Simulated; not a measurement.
**YRh: guest atoms put in**

Aim: for YRh, relax the crystal and put H on empty sites and find the uptake energy and the swelling.

Computed with an electronic-structure code (DFT PBE, scalar-relativistic, plane waves, PAW, unless a step's input says otherwise).

3 further runs of the same task are left out: 3 set aside as unsound or not needed.

**1. The structure to begin with**

The structure is cubic, space group Pm-3m (No. 221). The conventional cell has a = 3.407 Å, b = 3.407 Å, c = 3.407 Å, α = 90.00°, β = 90.00°, γ = 90.00°. Around Y (site symmetry m-3m) lie 8 Rh at 2.95 Å. Rh (site symmetry m-3m) has 8 Y at 2.95 Å as nearest neighbours.

Coordinates:

```xyz
2
Lattice="3.4070 0.0000 0.0000 0.0000 3.4070 0.0000 0.0000 0.0000 3.4070" Properties=species:S:1:pos:R:3 pbc="T T T"
Y     1.7035    1.7035    1.7035
Rh    0.0000    0.0000    0.0000
```

The structure comes from the Crystallography Open Database.

**2. A first look at the start**

File input.yaml:

```yaml
crystal:
  lattice:
    - [3.407, 0.0, 0.0]
    - [0.0, 3.407, 0.0]
    - [0.0, 0.0, 3.407]
  atoms:
    - { symbol: "Y", position: [0.5, 0.5, 0.5] }
    - { symbol: Rh, position: [0.0, 0.0, 0.0] }
basis:
  ecutwfc: 420
kpoints:
  mp_grid: { grid: [6, 6, 6] }
hamiltonian:
  xc: pbe
scf:
  occupations: { method: gaussian, width: 0.1 }
output:
  forces: true
  stress: true
  eigenvalues: true
```

Run with:

```console
$ dft run input.yaml --threads 2 --pin off --max-ram 5120MiB --backend cpu --events-out ev --progress --plain --runs-dir out
```

Log (excerpt; [...] marks lines left out):

```text
[...]
SCF converged after 6 iterations
Free energy (F): -10253.147974 eV
[...]
E sigma→0 (E₀):  -10253.141999 eV
Entropy (-TS):   -0.011949 eV (-5.974 meV/atom)
Fermi energy:    15.708983 eV
[...]
--- Forces (eV/Å), atoms counted from 1 ---
  atom   1  Y      0.00000000     0.00000000     0.00000000
  atom   2  Rh    -0.00000000     0.00000000     0.00000000
[...]
--- Stress (GPa, compression-positive) ---
        2.537011       0.000000       0.000000
        0.000000       2.537011       0.000000
        0.000000       0.000000       2.537011
  P = ⅓ Tr σ = 2.5370 GPa (25.370 kbar)
--- Band table (eV; the first three rows and the last of 20) ---
  k-point 0: bands = ["-62.3081", "-30.2222", "-30.2222", "-30.2222", "-26.4658", "-6.2875", "-6.2875", "-6.2875", "9.7935", "11.7774", "11.7774", "14.0065", "14.0065", "14.0065", "17.8967", "17.8967", "21.5795", "21.5795"]
[...]
```

Wall time 0.66 s (2 threads of AMD EPYC 7R43 (Zen 3), shared host); peak memory 0.35 GiB.

From the probe: pressure 2.5 GPa, largest force 0.00 eV/Å, gap on this mesh none (metal). The gap decides the next run's mesh: 10×10×10 points.

**3. The relaxation**

input.yaml: that of step 2 with these lines changed.

```diff
@@ -11,3 +11,3 @@
 kpoints:
-  mp_grid: { grid: [6, 6, 6] }
+  mp_grid: { grid: [10, 10, 10] }
 hamiltonian:
@@ -20 +20,6 @@
   eigenvalues: true
+relax:
+  adjacent_minimum: "off"
+  f_tol: 0.02
+  max_steps: 70
+  cell: { stress_tol: 0.1 }
```

Run with:

```console
$ dft run input.yaml --threads 2 --pin off --max-ram 5120MiB --backend cpu --events-out ev --progress --plain --runs-dir out
```

Log:

```text
Warning: RAYON_NUM_THREADS=2 ignored (pool sized by the plan → 2); use --threads N
Engine: dft, x86_64-unknown-linux-gnu
Pseudopotentials: kind: paw
Pseudopotential: Y, paw, valence charge 11, recommended cutoff 420 eV (normal), Y.paw
Pseudopotential: Rh, paw, valence charge 17, recommended cutoff 420 eV (normal), Rh.paw
Functional definition: PBE
  parameter kappa = 0.804
  parameter beta = 0.06672455060314922
  exchange = pbe_x(kappa = kappa, mu = beta*pi^2/3)
  correlation = pbe_c(beta = beta)
Crystal: 2 atoms, lattice volume = 39.547 Å³
Basis set: ecut = 420 eV, 751 PW (Γ), exchange–correlation on 48×48×48 points (8 copies of the dense FFT grid, shifted against one another)
Bands: 18, of which v1, the nominal top of the filled ones, is band 14 counted from 1 (13 counted from 0)
Symmetry: 48 space group operations
Space group: Pm-3m (ITA 221), of the structure as read, at distance tolerance 3.4e-5 Å
k-points: 56 of 1000
Non-local potential: Y, projectors of the file, l = 0: 3, l = 1: 2, l = 2: 2, l = 3: 1
Non-local potential: Rh, projectors of the file, l = 0: 3, l = 1: 2, l = 2: 2, l = 3: 1
PAW form: soft (Blöchl's): semilocal exchange-correlation on the pseudo side does not see the compensation charge
PAW one-centre angular grid: Y, 590 points (default); XC on 64 Gauss nodes
PAW one-centre angular grid: Rh, 590 points (default); XC on 64 Gauss nodes
Initial density: superposition of atomic densities (neutral atoms: chi_scale 0, normalization atom), corrected by the library's trained network
Initial wavefunctions: pseudopotential atomic-orbital guess
Functional: x = pbe(κ = 0.804, μ = 0.2195149727645171), c = pbe(β = 0.06672455060314922)
SCF iter   1: F=—  HF=-10253.203620 eV  |F-HF|=—  |Δ(HF+E_count)|=         —  Δρ=2.56e-3  dr2=3.42e-3  ethr=1.77e-3  ⟨swp⟩=4.3  Hψ=4111  notcnv=0
preconditioner: auto → none  [metal: Δε(μ)=0.029 eV  Ē_g=11.488 eV  σ=0.100 eV  W_gap=0.16  n_scr=6 (ndim 8)  ℏωp=25.1 eV  f_vac=0.000  D(μ)=1.52/eV (n_scr^D=18)  sad-step TF]
SCF iter   2: F=—  HF=-10253.204822 eV  |F-HF|=—  |Δ(HF+E_count)|=   1.20e-3  Δρ=1.65e-3  dr2=1.79e-3  ethr=1.22e-5  ⟨swp⟩=2.1  Hψ=1756  notcnv=0
SCF iter   3: F=—  HF=-10253.204606 eV  |F-HF|=—  |Δ(HF+E_count)|=   2.15e-4  Δρ=3.22e-4  dr2=1.33e-5  ethr=6.39e-6  ⟨swp⟩=1.9  Hψ=1114  notcnv=0
SCF iter   4: F=—  HF=-10253.204621 eV  |F-HF|=—  |Δ(HF+E_count)|=   1.48e-5  Δρ=1.08e-4  dr2=2.71e-6  ethr=4.77e-8  ⟨swp⟩=2.0  Hψ=1797  notcnv=0
SCF iter   5: F=—  HF=-10253.204621 eV  |F-HF|=—  |Δ(HF+E_count)|=   1.86e-7  Δρ=1.56e-5  dr2=1.18e-7  ethr=9.68e-9  ⟨swp⟩=2.1  Hψ=1367  notcnv=0
SCF iter   6: F=-10253.204621 eV  HF=-10253.204621 eV  |F-HF|=1.33e-9  |Δ(HF+E_count)|=   4.52e-9  Δρ=2.72e-6  dr2=2.62e-9  ethr=3.57e-10  ⟨swp⟩=3.9  Hψ=2907  notcnv=0
SCF 1 converged in 6 iterations: F = -10253.204621 eV  dr2 = 2.62e-9
relax step   1: F+E_penalty+E_count = -10253.20462111 eV  Δ(F+E_penalty+E_count) = +0.000e0 eV  max|allowed force component| = 2.958e-30 eV/Å  Δτ_max = 0.0000 Å  P = +2.591 GPa  Ω = 39.547 Å³  (6 SCF iters, dr2 threshold 1.00e-7 eV, accepted)
Crystal: 2 atoms, lattice volume = 41.819 Å³
Basis set: ecut = 420 eV, 799 PW (Γ), exchange–correlation on 48×48×48 points (8 copies of the dense FFT grid, shifted against one another)
Initial density: handed on by an earlier stage of this run
Initial wavefunctions: those handed on with the density
iter 1 solved again at ethr=6.32e-4 eV; its pass at ethr=3.10e-3 eV (dr2=1.77e-1 eV) is discarded
SCF iter   1: F=—  HF=-10253.216671 eV  |F-HF|=—  |Δ(HF+E_count)|=         —  Δρ=1.59e-2  dr2=1.78e-1  ethr=6.32e-4  ⟨swp⟩=1.0  Hψ=5543  notcnv=0
preconditioner: auto → none  [metal: Δε(μ)=0.014 eV  Ē_g=11.355 eV  σ=0.100 eV  W_gap=0.08  n_scr=6 (ndim 8)  ℏωp=24.4 eV  f_vac=0.000  D(μ)=2.28/eV (n_scr^D=26)]
SCF iter   2: F=—  HF=-10253.198810 eV  |F-HF|=—  |Δ(HF+E_count)|=   1.79e-2  Δρ=4.31e-3  dr2=1.68e-2  ethr=6.32e-4  ⟨swp⟩=1.3  Hψ=1027  notcnv=0
SCF iter   3: F=—  HF=-10253.196489 eV  |F-HF|=—  |Δ(HF+E_count)|=   2.32e-3  Δρ=1.24e-3  dr2=8.31e-4  ethr=6.00e-5  ⟨swp⟩=1.6  Hψ=1084  notcnv=0
SCF iter   4: F=—  HF=-10253.196426 eV  |F-HF|=—  |Δ(HF+E_count)|=   6.28e-5  Δρ=3.14e-4  dr2=1.10e-5  ethr=2.97e-6  ⟨swp⟩=1.9  Hψ=1084  notcnv=0
SCF iter   5: F=—  HF=-10253.196430 eV  |F-HF|=—  |Δ(HF+E_count)|=   3.09e-6  Δρ=3.10e-5  dr2=4.84e-7  ethr=3.93e-8  ⟨swp⟩=2.4  Hψ=1562  notcnv=0
SCF iter   6: F=-10253.196430 eV  HF=-10253.196430 eV  |F-HF|=9.13e-10  |Δ(HF+E_count)|=   5.59e-8  Δρ=5.05e-6  dr2=3.37e-9  ethr=7.14e-10  ⟨swp⟩=5.0  Hψ=3914  notcnv=0
SCF 2 converged in 6 iterations: F = -10253.196430 eV  dr2 = 3.37e-9
relax step   2: F+E_penalty+E_count = -10253.19642960 eV  Δ(F+E_penalty+E_count) = +8.192e-3 eV  max|allowed force component| = 2.169e-30 eV/Å  Δτ_max = 0.0000 Å  P = -3.378 GPa  Ω = 41.819 Å³  energy of the carried Pulay correction = -4.839e-4 eV  (6 SCF iters, dr2 threshold 2.00e-7 eV, rejected (line search))
Crystal: 2 atoms, lattice volume = 40.502 Å³
iter 1 solved again at ethr=1.89e-4 eV; its pass at ethr=3.10e-3 eV (dr2=5.29e-2 eV) is discarded
SCF iter   1: F=—  HF=-10253.217447 eV  |F-HF|=—  |Δ(HF+E_count)|=         —  Δρ=8.35e-3  dr2=4.78e-2  ethr=1.89e-4  ⟨swp⟩=1.0  Hψ=5540  notcnv=0
preconditioner: auto → none  [metal: Δε(μ)=0.083 eV  Ē_g=11.417 eV  σ=0.100 eV  W_gap=0.39  n_scr=6 (ndim 8)  ℏωp=24.8 eV  f_vac=0.000  D(μ)=1.58/eV (n_scr^D=18)]
SCF iter   2: F=—  HF=-10253.212157 eV  |F-HF|=—  |Δ(HF+E_count)|=   5.29e-3  Δρ=2.25e-3  dr2=4.32e-3  ethr=1.71e-4  ⟨swp⟩=1.2  Hψ=1022  notcnv=0
SCF iter   3: F=—  HF=-10253.211545 eV  |F-HF|=—  |Δ(HF+E_count)|=   6.12e-4  Δρ=5.56e-4  dr2=1.51e-4  ethr=1.54e-5  ⟨swp⟩=1.8  Hψ=1095  notcnv=0
SCF iter   4: F=—  HF=-10253.211536 eV  |F-HF|=—  |Δ(HF+E_count)|=   8.91e-6  Δρ=1.40e-4  dr2=2.35e-6  ethr=5.40e-7  ⟨swp⟩=2.0  Hψ=1128  notcnv=0
SCF iter   5: F=—  HF=-10253.211549 eV  |F-HF|=—  |Δ(HF+E_count)|=   1.24e-5  Δρ=1.39e-5  dr2=8.01e-8  ethr=8.41e-9  ⟨swp⟩=2.7  Hψ=1656  notcnv=0
SCF iter   6: F=—  HF=-10253.211549 eV  |F-HF|=—  |Δ(HF+E_count)|=   1.33e-8  Δρ=2.21e-6  dr2=6.05e-10  ethr=2.86e-10  ⟨swp⟩=2.3  Hψ=1371  notcnv=0
SCF iter   7: F=-10253.211549 eV  HF=-10253.211549 eV  |F-HF|=0.00e0  |Δ(HF+E_count)|=  3.89e-10  Δρ=8.48e-8  dr2=3.25e-12  ethr=1.00e-12  ⟨swp⟩=4.1  Hψ=3465  notcnv=0
SCF 3 converged in 7 iterations: F = -10253.211549 eV  dr2 = 3.25e-12
relax step   3: F+E_penalty+E_count = -10253.21154887 eV  Δ(F+E_penalty+E_count) = -6.928e-3 eV  max|allowed force component| = 1.288e-29 eV/Å  Δτ_max = 0.0000 Å  P = -0.139 GPa  Ω = 40.502 Å³  energy of the carried Pulay correction = -2.068e-4 eV  (7 SCF iters, accepted)
Crystal: 2 atoms, lattice volume = 40.451 Å³
iter 1 solved again at ethr=2.58e-7 eV; its pass at ethr=3.10e-3 eV (dr2=7.22e-5 eV) is discarded
SCF iter   1: F=—  HF=-10253.211581 eV  |F-HF|=—  |Δ(HF+E_count)|=         —  Δρ=3.29e-4  dr2=7.42e-5  ethr=2.58e-7  ⟨swp⟩=1.0  Hψ=4556  notcnv=0
preconditioner: auto → none  [metal: Δε(μ)=0.027 eV  Ē_g=11.420 eV  σ=0.100 eV  W_gap=0.15  n_scr=6 (ndim 8)  ℏωp=24.8 eV  f_vac=0.000  D(μ)=1.62/eV (n_scr^D=18)]
SCF iter   2: F=—  HF=-10253.211586 eV  |F-HF|=—  |Δ(HF+E_count)|=   4.48e-6  Δρ=8.65e-5  dr2=6.39e-6  ethr=2.58e-7  ⟨swp⟩=1.3  Hψ=1024  notcnv=0
SCF iter   3: F=—  HF=-10253.211582 eV  |F-HF|=—  |Δ(HF+E_count)|=   3.42e-6  Δρ=2.23e-5  dr2=2.43e-7  ethr=2.28e-8  ⟨swp⟩=1.7  Hψ=1093  notcnv=0
iter 4 did not close the SCF: its close was put off for the readings that it lacked (scf_convergence_deferred on its scf_iter line)
SCF iter   4: F=-10253.211582 eV  HF=-10253.211582 eV  |F-HF|=1.94e-9  |Δ(HF+E_count)|=   1.56e-8  Δρ=5.52e-6  dr2=3.59e-9  ethr=8.67e-10  ⟨swp⟩=2.0  Hψ=1112  notcnv=0
iter 5 did not close the SCF: its close was put off for the readings that it lacked (scf_convergence_deferred on its scf_iter line)
SCF iter   5: F=-10253.211582 eV  HF=-10253.211582 eV  |F-HF|=4.18e-11  |Δ(HF+E_count)|=   2.63e-9  Δρ=5.33e-7  dr2=1.10e-10  ethr=1.28e-11  ⟨swp⟩=2.4  Hψ=1540  notcnv=0
SCF iter   6: F=-10253.211582 eV  HF=-10253.211582 eV  |F-HF|=0.00e0  |Δ(HF+E_count)|=  2.73e-11  Δρ=9.54e-8  dr2=1.05e-12  ethr=1.00e-12  ⟨swp⟩=1.0  Hψ=2269  notcnv=0
SCF 4 converged in 6 iterations: F = -10253.211582 eV  dr2 = 1.05e-12
relax step   4: F+E_penalty+E_count = -10253.21158230 eV  Δ(F+E_penalty+E_count) = -3.343e-5 eV  max|allowed force component| = 1.183e-30 eV/Å  Δτ_max = 0.0000 Å  P = -0.002 GPa  Ω = 40.451 Å³  energy of the carried Pulay correction = -1.958e-4 eV  (6 SCF iters, dr2 threshold 4.84e-8 eV, accepted)
Initial wavefunctions: pseudopotential atomic-orbital guess (no wavefunctions were taken with the density)
iter 1 solved again at ethr=2.57e-8 eV; its pass at ethr=3.10e-3 eV (dr2=7.18e-6 eV) is discarded
SCF iter   1: F=—  HF=-10253.211691 eV  |F-HF|=—  |Δ(HF+E_count)|=         —  Δρ=2.18e-4  dr2=4.80e-7  ethr=2.57e-8  ⟨swp⟩=3.0  Hψ=6934  notcnv=0
preconditioner: auto → none  [metal: Δε(μ)=0.027 eV  Ē_g=11.421 eV  σ=0.100 eV  W_gap=0.15  n_scr=6 (ndim 8)  ℏωp=24.8 eV  f_vac=0.000  D(μ)=1.63/eV (n_scr^D=18)]
SCF iter   2: F=—  HF=-10253.211757 eV  |F-HF|=—  |Δ(HF+E_count)|=   6.57e-5  Δρ=1.08e-4  dr2=1.12e-7  ethr=1.72e-9  ⟨swp⟩=1.1  Hψ=1063  notcnv=0
SCF iter   3: F=—  HF=-10253.211775 eV  |F-HF|=—  |Δ(HF+E_count)|=   1.76e-5  Δρ=6.69e-6  dr2=5.81e-9  ethr=3.99e-10  ⟨swp⟩=1.0  Hψ=1008  notcnv=0
SCF iter   4: F=—  HF=-10253.211775 eV  |F-HF|=—  |Δ(HF+E_count)|=   4.68e-8  Δρ=1.05e-6  dr2=1.08e-10  ethr=2.07e-11  ⟨swp⟩=2.3  Hψ=1667  notcnv=0
iter 5 did not close the SCF: its close was put off for the readings that it lacked (scf_convergence_deferred on its scf_iter line)
SCF iter   5: F=-10253.211775 eV  HF=-10253.211775 eV  |F-HF|=0.00e0  |Δ(HF+E_count)|=   1.01e-9  Δρ=8.61e-8  dr2=1.56e-12  ethr=1.00e-12  ⟨swp⟩=1.0  Hψ=1008  notcnv=0
SCF iter   6: F=-10253.211775 eV  HF=-10253.211775 eV  |F-HF|=1.82e-12  |Δ(HF+E_count)|=  1.82e-12  Δρ=1.70e-8  dr2=2.90e-14  ethr=1.00e-12  ⟨swp⟩=2.1  Hψ=3028  notcnv=0
SCF 5 converged in 6 iterations: F = -10253.211775 eV  dr2 = 2.90e-14
relax step   5: F+E_penalty+E_count = -10253.21177481 eV  Δ(F+E_penalty+E_count) = -1.925e-4 eV  max|allowed force component| = 2.235e-30 eV/Å  Δτ_max = 0.0000 Å  P = -0.005 GPa  Ω = 40.451 Å³  stress off target by 4.61e-3 GPa  SCF on the basis re-selected at this cell (its energy is not comparable with the rows above)  (6 SCF iters)
basis re-selected at this cell: Δ(F+E_penalty+E_count) = -1.925e-4 eV, ΔP = -0.003 GPa vs the last step (what re-selecting the basis moved, of the pressure what is left beyond the Pulay correction that the steps carried, after the strain that the cell walked since its last selection, with what the two solves' SCF thresholds leave and, on support functions, any second-order correction that the steps lacked; it is no measure of the basis error at this ecutwfc). This SCF's stress stands 4.61e-3 GPa from its target on what of the cell is left free (relax.cell.stress_tol is 1.00e-1 GPa) and its largest allowed force component is 2.24e-30 eV/Å (relax.f_tol is 2.00e-2 eV/Å): within both
SCF converged after 6 iterations
Free energy (F): -10253.211775 eV
Harris-Foulkes:  -10253.211775 eV  (|F-HF|=1.82e-12)
Internal energy: -10253.203643 eV  (E = F + TS)
E sigma→0 (E₀):  -10253.207709 eV
Entropy (-TS):   -0.008132 eV (-4.066 meV/atom)
Fermi energy:    15.226984 eV
--- Per-component energies (eV) ---
  E_band       = -250.170023
  E_kinetic    = 881.628772
  E_local      = -2593.025641  (includes V_loc(G=0)·N_el)
  E_nonlocal   = 407.181629
  E_hartree    = 929.881186
  E_xc         = -396.248921
  E_vxc        = -478.903398  (∫ρ·V_xc dr)
  E_paw        = -6413.695047  (= ΣΔE_a)
  E_vpaw       = -326.814629  (= ΣTr[D̂ρ^β])
  E_aug_tail   = 0.000877  (compensation charges beyond the density's cutoff)
  E_ewald      = -3068.926498
  E_smearing   = -0.008132  (= −TS)
  E_closure    = 0.000000  (closes the sum)
  Σ components = -10253.211775   (vs F -10253.211775, Δ=0.00e0)
--- Forces (eV/Å), atoms counted from 1 ---
  atom   1  Y      0.00000000     0.00000000    -0.00000000
  atom   2  Rh    -0.00000000     0.00000000     0.00000000
  max |Σ_I F_I| component: 3.94e-30 eV/Å
--- Stress (GPa, compression-positive) ---
       -0.004610      -0.000000      -0.000000
       -0.000000      -0.004610      -0.000000
       -0.000000      -0.000000      -0.004610
  P = ⅓ Tr σ = -0.0046 GPa (-0.046 kbar)
--- Band table (eV; the first three rows and the last of 56) ---
  k-point 0: bands = ["-62.7321", "-30.6410", "-30.6410", "-30.6410", "-26.9470", "-6.7730", "-6.7730", "-6.7730", "9.4363", "11.4687", "11.4687", "13.6118", "13.6118", "13.6118", "17.4310", "17.4310", "21.0278", "21.0278"]
  k-point 1: bands = ["-62.7320", "-30.6443", "-30.6408", "-30.6408", "-26.9422", "-6.8245", "-6.7703", "-6.7703", "9.6226", "11.5389", "11.5895", "13.5931", "13.5931", "13.6402", "17.2829", "17.4775", "20.2908", "20.2908"]
  k-point 2: bands = ["-62.7317", "-30.6528", "-30.6401", "-30.6401", "-26.9297", "-6.9567", "-6.7631", "-6.7631", "10.1518", "11.7382", "11.9099", "13.5485", "13.5485", "13.7169", "16.8840", "17.4811", "19.2136", "19.2136"]
  k-point 55: bands = ["-62.7285", "-30.6631", "-30.6631", "-30.6631", "-26.8311", "-7.1574", "-7.1574", "-7.1574", "12.8548", "12.8548", "12.8548", "14.2905", "14.2905", "14.2905", "14.6151", "14.6151", "20.1259", "21.9456"]
--- Relaxed structure (4 steps of the walk, 3 accepted, 1 SCFs on fresh bases) ---
  F+E_penalty+E_count = -10253.21177481 eV   max|allowed force component| = 2.235e-30 eV/Å   (the final SCF, on the basis selected at the relaxed cell)
  cell:  # Å, volume = 40.4512 Å³
    - [3.432762556319008, 3.771612807758337e-34, -2.6080301330243816e-34]
    - [3.1296361596292583e-34, 3.432762556319008, 0.0]
    - [-2.6080301330243816e-34, 0.0, 3.432762556319008]
  atoms:
    - { symbol: Y, position: [0.5, 0.5, 0.5] }
    - { symbol: Rh, position: [-2.6107898312846572e-48, 2.008299870218967e-48, -2.677733160291956e-49] }
```

Wall time 5.7 s (2 threads of AMD EPYC 7R43 (Zen 3), shared host); peak memory 0.41 GiB.

Relaxation path:

```csv
step,energy from step 1 (eV/cell),largest force component (eV/Å),pressure (GPa),volume (Å³)
1,0.0000,0.0000,2.59,39.55
2,0.0082,0.0000,-3.38,41.82
3,-0.0069,0.0000,-0.14,40.50
4,-0.0070,0.0000,0.00,40.45
5,-0.0072,0.0000,0.00,40.45
```

Step 1 is the start. Step 5 repeats the geometry before it on a plane-wave basis chosen anew for that cell, so its energy need not be comparable with the rows above. Step 2 was tried and not accepted.

|  | before | after | change |
| --- | --- | --- | --- |
| a (Å) | 3.407 | 3.433 | +0.8 % |
| b (Å) | 3.407 | 3.433 | +0.8 % |
| c (Å) | 3.407 | 3.433 | +0.8 % |
| volume (Å³/atom) | 19.77 | 20.23 | +2.3 % |
| shortest distance (Å) | 2.951 | 2.973 | +0.8 % |
| space group (0.01 Å) | Pm-3m | Pm-3m | same |

Forces and stress were held to the start's 48 operations: a distortion of lower symmetry was not tested.

**4. The same system, input altered**

File input.yaml:

```yaml
crystal:
  lattice:
    - [3.4327625563, 0.0, 0.0]
    - [0.0, 3.4327625563, 0.0]
    - [0.0, 0.0, 3.4327625563]
  atoms:
    - { symbol: "Y", position: [0.5, 0.5, 0.5] }
    - { symbol: Rh, position: [0.0, 0.0, 0.0] }
basis:
  ecutwfc: 420
kpoints:
  mp_grid: { grid: [10, 10, 10] }
hamiltonian:
  xc: pbe
scf:
  occupations: { method: fermi_dirac, width: 5.0 }
  max_iter: 80
output:
  forces: true
  eigenvalues: true
  stress: true
```

Run with:

```console
$ dft run input.yaml --threads 2 --pin off --max-ram 5120MiB --backend cpu --events-out ev --progress --plain --runs-dir out
```

Log (excerpt; [...] marks lines left out):

```text
Warning: RAYON_NUM_THREADS=2 ignored (pool sized by the plan → 2); use --threads N
band count auto-derived: 94 (N_el = 28.0; filled up to band 14; 18 by the electrons, moments and atoms)
[...]
[... 4 set-up lines as earlier in the session ...]
[...]
Crystal: 2 atoms, lattice volume = 40.451 Å³
[...]
E sigma→0 (E₀):  -10261.375465 eV
Entropy (-TS):   -92.785162 eV (-46392.581 meV/atom)
Fermi energy:    14.097170 eV
[...]
--- Forces (eV/Å), atoms counted from 1 ---
  atom   1  Y      0.00000000     0.00000000     0.00000000
  atom   2  Rh    -0.00000000     0.00000000     0.00000000
[...]
--- Stress (GPa, compression-positive) ---
       98.531546       0.000000       0.000000
        0.000000      98.531546       0.000000
        0.000000       0.000000      98.531546
  P = ⅓ Tr σ = 98.5315 GPa (985.315 kbar)
--- Band table (eV; the first three rows and the last of 56) ---
[...]
```

Wall time 4.1 s (2 threads of AMD EPYC 7R43 (Zen 3), shared host); peak memory 0.48 GiB.

**5. Can this result be trusted?**

The program finished normally. It gives a pressure of 99 GPa, far from the sound run.

In the input, scf.occupations.method is fermi_dirac; scf.occupations.width is 5.0. Occupations are smeared over electronvolts, wider than many features of the bands. A Fermi-Dirac width of 5 eV is an electron temperature of 58000 K.

The way back: set scf.occupations.method to gaussian and scf.occupations.width to 0.1.

| run | ending | energy change | pressure (GPa) | gap (eV) | force (eV/Å) | cycles | time |
| --- | --- | --- | --- | --- | --- | --- | --- |
| step 3 | converged | 0 | 0.0 | 0.00 | 0.00 | - | 5.7 s |
| altered | converged | -4.08 eV/atom (σ→0) | 98.5 | 0.00 | 0.00 | 8 | 4.1 s |

Changing the smearing moves the energy by -4.08 eV/atom (σ→0 values), and the pressure goes from 0.0 to 98.5 GPa.

**6. Next: 3 H put on empty site 1 in one host cell**


The cell holds 1 Y, 1 Rh, 3 H: a = 3.433 Å, b = 3.433 Å, c = 3.433 Å, α = 90.00°, β = 90.00°, γ = 90.00°.

**7. Probe: one point at the start**

File input.yaml:

```yaml
crystal:
  lattice:
    - [3.4327625563, 0.0, 0.0]
    - [0.0, 3.4327625563, 0.0]
    - [0.0, 0.0, 3.4327625563]
  atoms:
    - { symbol: "Y", position: [0.5, 0.5, 0.5] }
    - { symbol: Rh, position: [0.0, 0.0, 0.0] }
    - { symbol: H, position: [1.0, 1.0, 0.5] }
    - { symbol: H, position: [0.5, 1.0, 1.0] }
    - { symbol: H, position: [1.0, 0.5, 1.0] }
basis:
  ecutwfc: 420
kpoints:
  mp_grid: { grid: [6, 6, 6] }
hamiltonian:
  xc: pbe
scf:
  occupations: { method: gaussian, width: 0.1 }
output:
  forces: true
  stress: true
  eigenvalues: true
```

Run with:

```console
$ dft run input.yaml --threads 2 --pin off --max-ram 5120MiB --backend cpu --events-out ev --progress --plain --runs-dir out
```

Log (excerpt; [...] marks lines left out):

```text
[...]
SCF converged after 6 iterations
Free energy (F): -10301.206077 eV
[...]
E sigma→0 (E₀):  -10301.203578 eV
Entropy (-TS):   -0.004999 eV (-1.000 meV/atom)
Fermi energy:    17.552987 eV
[...]
--- Forces (eV/Å), atoms counted from 1 ---
  atom   1  Y      0.00000000    -0.00000000     0.00000000
  atom   2  Rh    -0.00000000     0.00000000     0.00000000
  atom   3  H      0.00000000     0.00000000     0.00000000
  atom   4  H      0.00000000     0.00000000    -0.00000000
  atom   5  H      0.00000000    -0.00000000     0.00000000
[...]
--- Stress (GPa, compression-positive) ---
       37.672668       0.000000       0.000000
        0.000000      37.672668       0.000000
        0.000000       0.000000      37.672668
  P = ⅓ Tr σ = 37.6727 GPa (376.727 kbar)
--- Band table (eV; the first three rows and the last of 20) ---
[... band rows left out ...]
[...]
```

Wall time 0.75 s (2 threads of AMD EPYC 7R43 (Zen 3), shared host); peak memory 0.36 GiB.

The probe gives pressure 37.7 GPa, largest force 0.00 eV/Å, gap on this mesh none (metal). Stress or forces are large, so a loose relaxation on a coarse mesh comes first.

[end of part 1 of 3]
